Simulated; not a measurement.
# SrTiO3: Cl on a O site, part 2 of 4

What does Cl on a O site do to the electrons of SrTiO3 (Pm-3m host)? The defect is relaxed in a supercell and its densities are compared with the perfect crystal's.

DFT PBE, scalar-relativistic, plane waves, PAW. Earlier steps stand in the parts before.

## (3) Relaxing the defect cell

Atoms within 3.2 Å of the site are nudged at random by about 0.03 Å, and the nearest get small starting moments, so that symmetry and spin can break.

The input, input.yaml:

```yaml
crystal:
  lattice:
    - [7.81056, 0.0, 0.0]
    - [0.0, 7.81056, 0.0]
    - [0.0, 0.0, 7.81056]
  atoms:
    - { symbol: Sr, position: [0.2472085954, 0.2520820203, 0.2472173807], spin: 0.5 }
    - { symbol: Sr, position: [0.2521462018, 0.2529779721, 0.7451098678], spin: 0.5 }
    - { symbol: Sr, position: [0.2456374123, 0.7472668183, 0.247473773], spin: 0.5 }
    - { symbol: Sr, position: [0.2445909665, 0.7518749052, 0.7522215211], spin: 0.5 }
    - { symbol: Sr, position: [0.75, 0.25, 0.25] }
    - { symbol: Sr, position: [0.75, 0.25, 0.75] }
    - { symbol: Sr, position: [0.75, 0.75, 0.25] }
    - { symbol: Sr, position: [0.75, 0.75, 0.75] }
    - { symbol: Ti, position: [-0.0017460807, -0.0024004249, 0.0022975715], spin: 0.5 }
    - { symbol: Ti, position: [0.0, 0.0, 0.5] }
    - { symbol: Ti, position: [0.0, 0.5, 0.0] }
    - { symbol: Ti, position: [0.0, 0.5, 0.5] }
    - { symbol: Ti, position: [0.5033252279, -0.0002233473, -0.0014387048], spin: 0.5 }
    - { symbol: Ti, position: [0.5, 0.0, 0.5] }
    - { symbol: Ti, position: [0.5, 0.5, 0.0] }
    - { symbol: Ti, position: [0.5, 0.5, 0.5] }
    - { symbol: Cl, position: [0.2521567129, -0.0043403712, -0.0014360729], spin: 0.5 }
    - { symbol: O, position: [0.25, 0.0, 0.5] }
    - { symbol: O, position: [0.25, 0.5, 0.0] }
    - { symbol: O, position: [0.25, 0.5, 0.5] }
    - { symbol: O, position: [0.75, 0.0, 0.0] }
    - { symbol: O, position: [0.75, 0.0, 0.5] }
    - { symbol: O, position: [0.75, 0.5, 0.0] }
    - { symbol: O, position: [0.75, 0.5, 0.5] }
    - { symbol: O, position: [-0.0074667463, 0.2540800583, 0.0037159683], spin: 0.5 }
    - { symbol: O, position: [0.0, 0.25, 0.5] }
    - { symbol: O, position: [-0.006699075, 0.7520928771, -0.0004955832], spin: 0.5 }
    - { symbol: O, position: [0.0, 0.75, 0.5] }
    - { symbol: O, position: [0.4927416007, 0.2436729368, -0.0021139484], spin: 0.5 }
    - { symbol: O, position: [0.5, 0.25, 0.5] }
    - { symbol: O, position: [0.5025056078, 0.7426225943, -0.0055025709], spin: 0.5 }
    - { symbol: O, position: [0.5, 0.75, 0.5] }
    - { symbol: O, position: [0.0025075205, 0.0042759592, 0.2456843697], spin: 0.5 }
    - { symbol: O, position: [-0.0057218529, -0.0013732993, 0.7470040595], spin: 0.5 }
    - { symbol: O, position: [0.0, 0.5, 0.25] }
    - { symbol: O, position: [0.0, 0.5, 0.75] }
    - { symbol: O, position: [0.5028014242, -0.0029874309, 0.2518403391], spin: 0.5 }
    - { symbol: O, position: [0.498855166, 0.0035984823, 0.7482823164], spin: 0.5 }
    - { symbol: O, position: [0.5, 0.5, 0.25] }
    - { symbol: O, position: [0.5, 0.5, 0.75] }
magnetization:
  spin_polarized: true
basis:
  ecutwfc: 420
  fft_grid_basis: typed
kpoints:
  mp_grid: { grid: [2, 2, 2] }
hamiltonian:
  xc: pbe
  pseudopotentials: { kind: paw }
scf:
  occupations: { method: gaussian, width: 0.05 }
output:
  forces: true
  stress: false
  eigenvalues: false
  bader: false
  write_density: false
  volumetric_format: npy
  populations: true
relax:
  adjacent_minimum: "off"
  max_steps: 30
  f_tol: 0.05
```

The run is started by

```
$ dft run input.yaml --threads 4 --pin off --max-ram 10240MiB --backend cpu --events-out ev --progress --plain --runs-dir out
```

What it wrote:

```text
settings of this run that can trade accuracy for cost: output.eigenvalues: false. Do not mix this run's numbers with those of runs without the same settings; the input reference describes each key
Warning: RAYON_NUM_THREADS=4 ignored (pool sized by the plan → 4); use --threads N
Engine: dft, x86_64-unknown-linux-gnu
Pseudopotentials: kind: paw
Pseudopotential: Sr, paw, valence charge 10, recommended cutoff 420 eV (normal), Sr.paw
Pseudopotential: Ti, paw, valence charge 12, recommended cutoff 420 eV (normal), Ti.paw
Pseudopotential: Cl, paw, valence charge 7, recommended cutoff 420 eV (normal), Cl.paw
Pseudopotential: O, paw, valence charge 6, recommended cutoff 420 eV (normal), O.paw
Functional definition: PBE
  parameter kappa = 0.804
  parameter beta = 0.06672455060314922
  exchange = pbe_x(kappa = kappa, mu = beta*pi^2/3)
  correlation = pbe_c(beta = beta)
Crystal: 40 atoms, lattice volume = 476.482 Å³
Basis set: ecut = 420 eV, 9315 PW (Γ), exchange–correlation on 108×108×108 points (8 copies of the dense FFT grid, shifted against one another)
Bands: 205, of which v1, the nominal top of the filled ones, is band 161 counted from 1 (160 counted from 0)
Symmetry: 1 space group operations
Space group: P1 (ITA 1), of the structure as read, at distance tolerance 7.8e-5 Å
Magnetic group: BNS 1.1 (UNI 1), of the structure as read, at distance tolerance 7.8e-5 Å
k-points: 8
Non-local potential: Sr, projectors of the file, l = 0: 3, l = 1: 2, l = 2: 2
Non-local potential: Ti, projectors of the file, l = 0: 3, l = 1: 2, l = 2: 3, l = 3: 1
Non-local potential: Cl, projectors of the file, l = 0: 2, l = 1: 2, l = 2: 2
Non-local potential: O, projectors of the file, l = 0: 2, l = 1: 2, l = 2: 1
PAW form: soft (Blöchl's): semilocal exchange-correlation on the pseudo side does not see the compensation charge
PAW one-centre angular grid: Sr, 110 points (default); XC on 64 Gauss nodes
PAW one-centre angular grid: Ti, 590 points (default); XC on 64 Gauss nodes
PAW one-centre angular grid: Cl, 110 points (default); XC on 64 Gauss nodes
PAW one-centre angular grid: O, 110 points (default); XC on 64 Gauss nodes
Initial density: superposition of atomic densities (chi_scale 0.1, normalization cell, long waves kept (reshape's long-wave potential 0.03 eV rms))
Starting moments: Σ|m| = 7.5 μB on 15 of 40 sites
Initial wavefunctions: pseudopotential atomic-orbital guess
Functional: x = pbe(κ = 0.804, μ = 0.2195149727645171), c = pbe(β = 0.06672455060314922)
SCF iter   1: F=—  HF=-62529.171682 eV  |F-HF|=—  |Δ(HF+E_count)|=         —  Δρ=3.72e-2 (↑3.72e-2 ↓3.01e-2)  dr2=1.59e1  dr2_m=1.63e0  M=0.487 μB ∫|m|=1.426 μB  β_m=0.30  ethr=3.10e-3  ⟨swp⟩=7.4  Hψ=15819  notcnv=0  defer=98
Mixer restart at iter 1: flushing history
preconditioner: auto → Kerker (q_TF=auto, 2.554 Å⁻¹)  [metal: Δε(μ)=0.013 eV  Ē_g=12.922 eV  σ=0.050 eV  W_gap=0.15  n_scr=146 (ndim 8)  ℏωp=26.4 eV  f_vac=0.000  D(μ)=7.66/eV (n_scr^D=32)]
spin=Collinear: Kerker preconditioning applied to the charge; magnetization (m = ρ↑ − ρ↓) channel mixes plain (no charge-response kernel on spin).
SCF iter   2: F=—  HF=-62531.024964 eV  |F-HF|=—  |Δ(HF+E_count)|=    1.85e0  Δρ=2.38e-2 (↑2.31e-2 ↓2.38e-2)  dr2=7.19e0  dr2_m=9.27e-1  M=0.399 μB ∫|m|=1.101 μB  β_m=0.57  ethr=3.10e-3  ⟨swp⟩=2.0  Hψ=3898  notcnv=0  defer=519
preconditioner: auto → Resta (q_TF=auto, 2.554 Å⁻¹)  ε∞=5.2  [insulator: Δε(μ)=0.087 eV  Ē_g=12.905 eV  σ=0.050 eV  W_gap=0.71  n_scr=146 (ndim 8)  ℏωp=26.4 eV  f_vac=0.000  D(μ)=6.44/eV (n_scr^D=26)  ε∞_Penn≈5.2]
spin=Collinear: Resta preconditioning applied to the charge; magnetization (m = ρ↑ − ρ↓) channel mixes plain (no charge-response kernel on spin).
SCF iter   3: F=—  HF=-62542.282356 eV  |F-HF|=—  |Δ(HF+E_count)|=    1.13e1  Δρ=9.04e-3 (↑8.88e-3 ↓9.04e-3)  dr2=1.12e0  dr2_m=9.58e-2  M=0.008 μB ∫|m|=0.396 μB  β_m=0.63  ethr=2.24e-3  ⟨swp⟩=3.0  Hψ=5943  notcnv=0  defer=580
SCF iter   4: F=—  HF=-62543.162860 eV  |F-HF|=—  |Δ(HF+E_count)|=   8.81e-1  Δρ=4.65e-3 (↑4.65e-3 ↓4.27e-3)  dr2=3.24e-1  dr2_m=4.00e-3  M=0.000 μB ∫|m|=0.127 μB  β_m=0.63  ethr=3.50e-4  ⟨swp⟩=3.1  Hψ=6165  notcnv=0  defer=578
SCF iter   5: F=—  HF=-62543.147022 eV  |F-HF|=—  |Δ(HF+E_count)|=   1.58e-2  Δρ=2.11e-3 (↑2.11e-3 ↓1.96e-3)  dr2=5.89e-2  dr2_m=8.62e-4  M=0.000 μB ∫|m|=0.059 μB  β_m=0.70  ethr=1.01e-4  ⟨swp⟩=2.8  Hψ=5494  notcnv=0  defer=578
SCF iter   6: F=—  HF=-62543.166519 eV  |F-HF|=—  |Δ(HF+E_count)|=         —  Δρ=9.84e-4 (↑9.84e-4 ↓9.29e-4)  dr2=1.62e-2  dr2_m=2.08e-4  M=0.000 μB ∫|m|=0.017 μB  β_m=0.70  ethr=1.84e-5  ⟨swp⟩=2.1  Hψ=5236  notcnv=0  defer=578
Mixer restart at iter 6: flushing history
SCF iter   7: F=—  HF=-62543.168909 eV  |F-HF|=—  |Δ(HF+E_count)|=   2.39e-3  Δρ=6.05e-4 (↑5.74e-4 ↓6.05e-4)  dr2=5.82e-3  dr2_m=3.53e-5  M=0.000 μB ∫|m|=0.008 μB  β_m=0.62  ethr=5.03e-6  ⟨swp⟩=2.5  Hψ=5697  notcnv=0  defer=580
SCF iter   8: F=—  HF=-62543.168639 eV  |F-HF|=—  |Δ(HF+E_count)|=   2.70e-4  Δρ=2.02e-4 (↑2.02e-4 ↓1.98e-4)  dr2=6.14e-4  dr2_m=1.32e-5  M=0.000 μB ∫|m|=0.005 μB  β_m=0.77  ethr=1.81e-6  ⟨swp⟩=2.0  Hψ=5004  notcnv=0  defer=581
SCF iter   9: F=—  HF=-62543.169300 eV  |F-HF|=—  |Δ(HF+E_count)|=   6.62e-4  Δρ=1.65e-4 (↑1.65e-4 ↓1.64e-4)  dr2=5.99e-4  dr2_m=1.56e-6  M=0.000 μB ∫|m|=0.002 μB  β_m=0.65  ethr=1.91e-7  ⟨swp⟩=2.0  Hψ=5846  notcnv=0  defer=584
SCF iter  10: F=-62543.169342 eV  HF=-62543.169336 eV  |F-HF|=6.32e-6  |Δ(HF+E_count)|=   3.55e-5  Δρ=3.24e-5 (↑2.99e-5 ↓3.24e-5)  dr2=1.61e-5  dr2_m=8.73e-8  M=-0.000 μB ∫|m|=0.000 μB  ethr=1.95e-8  ⟨swp⟩=2.7  Hψ=11117  notcnv=0
WARN: the starting moments were not kept: the SCF closed with an absolute magnetisation of 3.6e-4 μB, where they sum to 7.5 μB in size (15 sites). That is at most 0.1 of that sum. Measured as dr2_m measures the in/out step, that magnetisation stands 9.4e-9 eV from none, at or under the dr2_threshold of 6.3e-5 eV: it is no larger than a step whose dr2_m would equal this threshold. The system may hold no moment; this SCF shows only that its start led to no more than that. To try another start: raise the starting moments (crystal.atoms[].spin, magnetization.per_species, magnetization.initial_magnetization, or on a non-collinear deck that types none of these the spinor_matrix: blocks that start its atoms; where the total moment is fixed, keep their sum and leave initial_magnetization as it is; typed ones take the place of any that the run laid by itself, positive ones on a crystal's lanthanoids without a Hubbard term where scf.initial_density.shell_occupations: [] is typed) or, if the notice of its spin-set hold's release reads "site moments contracting" or "site moments show no strong build", lengthen the hold (scf.mixing.spin_hold: { on: { confirm: 4 } }). Each may lead to a state that holds a moment. A second SCF, from the converged charge density, with the starting moments and any scf.initial_density.shell_occupations laid on it anew, would have followed, and was not run: the deck does not ask for one (magnetization.retry_lost_moments is false, the default). To let it run, set magnetization.retry_lost_moments: true and run the deck again, where that key's refused combinations let it; where memory then withholds it, that run's warning says so.
SCF 1 converged in 10 iterations: F = -62543.169342 eV  dr2 = 1.61e-5
relax step   1: F+E_penalty+E_count = -62543.16934219 eV  Δ(F+E_penalty+E_count) = +0.000e0 eV  max|allowed force component| = 9.628e0 eV/Å  Δτ_max = 0.0000 Å  (10 SCF iters, dr2 threshold 6.25e-5 eV, accepted)
[... 38 lines left out ...]
relax step   2: F+E_penalty+E_count = -62545.11922255 eV  Δ(F+E_penalty+E_count) = -1.950e0 eV  max|allowed force component| = 1.195e0 eV/Å  Δτ_max = 0.1950 Å  (20 SCF iters, dr2 threshold 1.00e-4 eV, accepted)
[... 159 lines left out ...]
relax step   5: F+E_penalty+E_count = -62545.86368405 eV  Δ(F+E_penalty+E_count) = -1.639e-1 eV  max|allowed force component| = 3.283e-1 eV/Å  Δτ_max = 0.1947 Å  (74 SCF iters, dr2 threshold 5.45e-5 eV, accepted)
[... 140 lines left out ...]
relax step   9: F+E_penalty+E_count = -62546.00503484 eV  Δ(F+E_penalty+E_count) = -2.641e-2 eV  max|allowed force component| = 2.911e-2 eV/Å  Δτ_max = 0.0410 Å  (27 SCF iters, accepted)
SCF converged after 27 iterations
Magnetization: 0.1053 μB (160.5527 up, 160.4473 down)
Absolute magnetization: 0.2953 μB (∫|ρ↑−ρ↓|, with the PAW one-centre terms)
Spin contamination: 0.0319 ħ² per cell (⟨S²⟩ above its minimum at these occupations)
Per-site moments (μB) at R_I (Å): [(2.1488333358731117e-5, 1.0799279887109017), (5.1818341547182495e-5, 1.0667716678114127), (6.15310173422429e-5, 1.0455951424954888), (5.580776358827124e-6, 1.0378355270404056), (1.3337141849986152e-5, 0.9893731346335949), (3.899385030035368e-5, 1.0597439814747378), (6.041980292928545e-5, 1.0535124429144567), (7.579909983218452e-5, 1.0618474112368035), (0.02769992539131265, 0.74847683445967), (0.028420507373563282, 0.7912478835852342), (-0.011449921207666107, 0.7635523000746202), (-0.00863312651555827, 0.7919035580740995), (0.027971436835561716, 0.7487761311446427), (0.028455871535860804, 0.790975397633713), (-0.011542151769902254, 0.7639736116766076), (-0.00864933065015795, 0.7917833415116431), (0.0003672352862090999, 0.9339089615667606), (-0.0023737935005387336, 0.8161637520328258), (0.0009907631260134301, 0.8219822567208883), (0.0006150518562072672, 0.8074263098203617), (-0.002374804123913522, 0.74847683445967), (-0.002181843630389843, 0.8045130266088282), (0.0010473632335605348, 0.812757299297741), (0.00063681440423753, 0.8041987595707052), (0.0002148911161789816, 0.7635523000746202), (-0.0004028110844532887, 0.7919035580740995), (-0.001320020470314698, 0.7551246197481988), (-0.0006527718563813464, 0.8003966378983666), (0.00021078605550868394, 0.7639736116766076), (-0.00040367443311025277, 0.7917833415116431), (-0.0013235109047953861, 0.7558154677300969), (-0.0006561807552143097, 0.8001489371332007), (-0.0013871334830207955, 0.7824781868688121), (-0.002578892196126531, 0.7912478835852342), (0.0009301770132013249, 0.802418500366897), (0.0008767235662613036, 0.8099814914292716), (-0.0013929204556188419, 0.7822939071009514), (-0.00259365517590078, 0.790975397633713), (0.0009328499659054316, 0.8022937738973148), (0.0008800868729133448, 0.8097846292376898)]
Free energy (F): -62546.005035 eV
Harris-Foulkes:  -62546.005035 eV  (|F-HF|=1.50e-8)
Internal energy: -62545.996546 eV  (E = F + TS)
E sigma→0 (E₀):  -62546.000790 eV
Entropy (-TS):   -0.008489 eV (-0.212 meV/atom)
Fermi energy:    12.396016 eV
--- Per-component energies (eV) ---
  E_band       = -1541.719692
  E_kinetic    = 8401.808896
  E_local      = -18871.516577  (includes V_loc(G=0)·N_el)
  E_nonlocal   = 2774.689778
  E_hartree    = 6627.183905
  E_xc         = -4013.578538
  E_vxc        = -4617.519231  (∫ρ·V_xc dr)
  E_paw        = -34216.775559  (= ΣΔE_a)
  E_vpaw       = -2483.605867  (= ΣTr[D̂ρ^β])
  E_aug_tail   = 0.057565  (compensation charges beyond the density's cutoff)
  E_ewald      = -23247.866015
  E_smearing   = -0.008489  (= −TS)
  E_closure    = -0.000000  (closes the sum)
  Σ components = -62546.005035   (vs F -62546.005035, Δ=0.00e0)
--- Forces (eV/Å), atoms counted from 1 ---
  atom   1  Sr    -0.00479808    -0.00152655    -0.00798912
  atom   2  Sr    -0.00704704     0.01881830    -0.00670027
  atom   3  Sr    -0.00889617    -0.00552587    -0.00413844
  atom   4  Sr    -0.00502682     0.02675091     0.02910924
  atom   5  Sr     0.00874436     0.01712649     0.00846956
  atom   6  Sr     0.00832617     0.00654051    -0.02628350
  atom   7  Sr     0.00635725    -0.00991400     0.00525867
  atom   8  Sr     0.00923236    -0.00420971    -0.00751008
  atom   9  Ti     0.02155757     0.01684569     0.00261822
  atom  10  Ti     0.00026125    -0.00715272     0.01197365
  atom  11  Ti     0.01027172     0.00380526     0.00189827
  atom  12  Ti    -0.00702876    -0.01454057     0.01323337
  atom  13  Ti     0.00075089     0.00553161     0.00410434
  atom  14  Ti     0.00140685    -0.00121718     0.00944141
  atom  15  Ti    -0.01087343    -0.00384803     0.00298066
  atom  16  Ti     0.01572250    -0.00939639     0.01127732
  atom  17  Cl    -0.00539434    -0.00877109    -0.01656686
  atom  18  O     -0.00168689    -0.00140297    -0.00475317
  atom  19  O      0.01561312    -0.00896225     0.01452263
  atom  20  O      0.00170809    -0.00795513    -0.00610582
  atom  21  O     -0.01724226    -0.02341817    -0.00910628
  atom  22  O     -0.00088106    -0.01751636    -0.01627791
  atom  23  O     -0.00812221    -0.00797476    -0.00543184
  atom  24  O     -0.00467814     0.00376041     0.00557289
  atom  25  O      0.00488724    -0.00608454    -0.00598745
  atom  26  O      0.00209540    -0.01788985    -0.00456235
  atom  27  O     -0.00235179     0.00073277    -0.00003316
  atom  28  O     -0.00495130     0.01309648    -0.00365161
  atom  29  O     -0.00905516    -0.01556699    -0.00776527
  atom  30  O     -0.00351161    -0.01475492    -0.00144183
  atom  31  O      0.00018468     0.00197456     0.00219839
  atom  32  O      0.00088339     0.01075698    -0.00712977
  atom  33  O      0.00552154     0.01281854    -0.00193354
  atom  34  O     -0.00520456     0.01019337     0.01182542
  atom  35  O      0.00366248    -0.00361352    -0.01003135
  atom  36  O     -0.00745895     0.00057725     0.00975594
  atom  37  O     -0.00403055     0.01627771    -0.00510119
  atom  38  O      0.00138314     0.01931033     0.02010135
  atom  39  O     -0.00481506     0.00245132    -0.02211812
  atom  40  O      0.00447733     0.00387084     0.01624755
  max |Σ_I F_I| component: 3.00e-5 eV/Å
--- Relaxed structure (9 steps of the walk, 8 accepted, 0 SCFs on fresh bases) ---
  F+E_penalty+E_count = -62546.00503484 eV   max|allowed force component| = 2.911e-2 eV/Å
  atoms:
    - { symbol: Sr, position: [0.24934408670465763, 0.2470717153944353, 0.2559723804079207] }
    - { symbol: Sr, position: [0.2493954959091783, 0.255646200432931, 0.7397385256927943] }
    - { symbol: Sr, position: [0.24946962767691358, 0.7413402447178181, 0.2612978125054453] }
    - { symbol: Sr, position: [0.24933397832526233, 0.7174827595224135, 0.7179216003530741] }
    - { symbol: Sr, position: [0.7491506781632312, 0.26012982651289956, 0.27117068437775077] }
    - { symbol: Sr, position: [0.7491998170117202, 0.2555981017748344, 0.7447084795992993] }
    - { symbol: Sr, position: [0.7492281537071009, 0.7359583227969186, 0.26499573787656205] }
    - { symbol: Sr, position: [0.7491859831508821, 0.7365476317649009, 0.7411416245735859] }
    - { symbol: Ti, position: [-0.03398429598024302, -0.0057727740683757795, 0.00904989517749905] }
    - { symbol: Ti, position: [-0.003398372578612329, -0.003434118940339753, 0.5080497984015331] }
    - { symbol: Ti, position: [0.0006731610430343461, 0.49000978532617817, -0.0006703339438725146] }
    - { symbol: Ti, position: [-0.0012593226096417123, 0.49472550046945213, 0.4972251749818711] }
    - { symbol: Ti, position: [0.5325671993854459, -0.005541882936105659, 0.00908992188281558] }
    - { symbol: Ti, position: [0.5020213853876495, -0.0035727460241609934, 0.5081228251090059] }
    - { symbol: Ti, position: [0.49802440690361577, 0.49025068160515567, -0.0006422791405081829] }
    - { symbol: Ti, position: [0.4997745677567996, 0.4945883473816259, 0.49728102278879877] }
    - { symbol: Cl, position: [0.24935107018421182, -0.04166971677597006, -0.04097146677090981] }
    - { symbol: O, position: [0.2493745804558998, 0.0030530076513033567, 0.5253627611687989] }
    - { symbol: O, position: [0.24922261400321155, 0.5475440486224314, 0.0009827221351277817] }
    - { symbol: O, position: [0.24931051544442828, 0.4880331729793196, 0.4918321598610676] }
    - { symbol: O, position: [0.7493865427095694, 0.07661539245289205, 0.024956164827916006] }
    - { symbol: O, position: [0.7493391009296264, -0.009191229125261642, 0.47368987717662825] }
    - { symbol: O, position: [0.7493386523437241, 0.4687758471855738, -0.0048002758091269925] }
    - { symbol: O, position: [0.7493180271884199, 0.5029403172667567, 0.5021910425654708] }
    - { symbol: O, position: [0.03885042444751737, 0.25614864935924553, -0.0047211770793007] }
    - { symbol: O, position: [-0.006885695794356988, 0.24902499980663093, 0.5008136256978302] }
    - { symbol: O, position: [-0.05430995128284508, 0.7607743522330259, 0.004740309650735211] }
    - { symbol: O, position: [0.006252799978131563, 0.7486074747504384, 0.49623653690102953] }
    - { symbol: O, position: [0.460005385439222, 0.2562305841431233, -0.004653510078980194] }
    - { symbol: O, position: [0.5055233135531327, 0.24892716499535156, 0.5008113965688287] }
    - { symbol: O, position: [0.5528381329038681, 0.7607860900966292, 0.0047332838358893] }
    - { symbol: O, position: [0.49248124631446855, 0.7485399232601893, 0.4963443018117561] }
    - { symbol: O, position: [0.017032318874733547, 0.004561194626219784, 0.24627182367454686] }
    - { symbol: O, position: [-0.038917260386794106, 0.0024748833656219557, 0.7509834554496523] }
    - { symbol: O, position: [-0.003919667148621383, 0.501434982477567, 0.2482750440459021] }
    - { symbol: O, position: [0.003600020750586612, 0.5053334810612836, 0.7483564021411081] }
    - { symbol: O, position: [0.4816754101667348, 0.00444310822842045, 0.24629505675290742] }
    - { symbol: O, position: [0.5376725432312389, 0.0022821775180091246, 0.7509529110440388] }
    - { symbol: O, position: [0.5025254174346316, 0.5013250845530286, 0.2483713406713869] }
    - { symbol: O, position: [0.4950505894022665, 0.505197163837589, 0.7483536300141216] }
--- Löwdin populations: 40 sites ---
  site symbol       q [e]    m [muB]
     0     Sr      8.2711    -0.0000
     1     Sr      8.2720     0.0000
     2     Sr      8.2728    -0.0000
     3     Sr      8.2722     0.0000
     4     Sr      8.2618    -0.0000
     5     Sr      8.2650    -0.0000
     6     Sr      8.2662     0.0000
     7     Sr      8.2690     0.0000
     8     Ti     10.8926     0.0470
     9     Ti     10.8356     0.0466
    10     Ti     10.8195    -0.0196
    11     Ti     10.8850    -0.0142
    12     Ti     10.8924     0.0474
    13     Ti     10.8360     0.0466
    14     Ti     10.8194    -0.0197
    15     Ti     10.8854    -0.0142
    16     Cl      7.3192    -0.0006
    17      O      6.8986    -0.0032
    18      O      6.9040     0.0013
    19      O      6.9155     0.0009
    20      O      6.7252    -0.0034
    21      O      6.8662    -0.0031
    22      O      6.8712     0.0014
    23      O      6.9034     0.0009
    24      O      6.8572     0.0003
    25      O      6.8795    -0.0005
    26      O      6.8397    -0.0017
    27      O      6.9023    -0.0009
    28      O      6.8575     0.0003
    29      O      6.8798    -0.0005
    30      O      6.8406    -0.0017
    31      O      6.9025    -0.0009
    32      O      6.8723    -0.0021
    33      O      6.8673    -0.0034
    34      O      6.8754     0.0013
    35      O      6.9010     0.0012
    36      O      6.8722    -0.0021
    37      O      6.8674    -0.0034
    38      O      6.8757     0.0013
    39      O      6.9010     0.0012
  spilling = 0.008065 (of n_electrons = 321.000000)
settings of this run that can trade accuracy for cost: output.eigenvalues: false. Do not mix this run's numbers with those of runs without the same settings; the input reference describes each key
```

It took 10 min on 4 threads of Intel Xeon 6975P-C (Granite Rapids), shared host; peak memory 5 GiB.

| step | energy from step 1 (eV) | largest force component (eV/Å) |
| --- | --- | --- |
| 1 | 0.000 | 9.628 |
| 2 | -1.950 | 1.195 |
| 3 | -2.258 | 0.474 |
| 4 | -2.530 | 0.588 |
| 5 | -2.694 | 0.328 |
| 6 | -2.782 | 0.163 |
| 7 | -2.809 | 0.409 |
| 8 | -2.758 | 0.706 |
| 9 | -2.836 | 0.029 |

(Continued in part 3 of 4.)
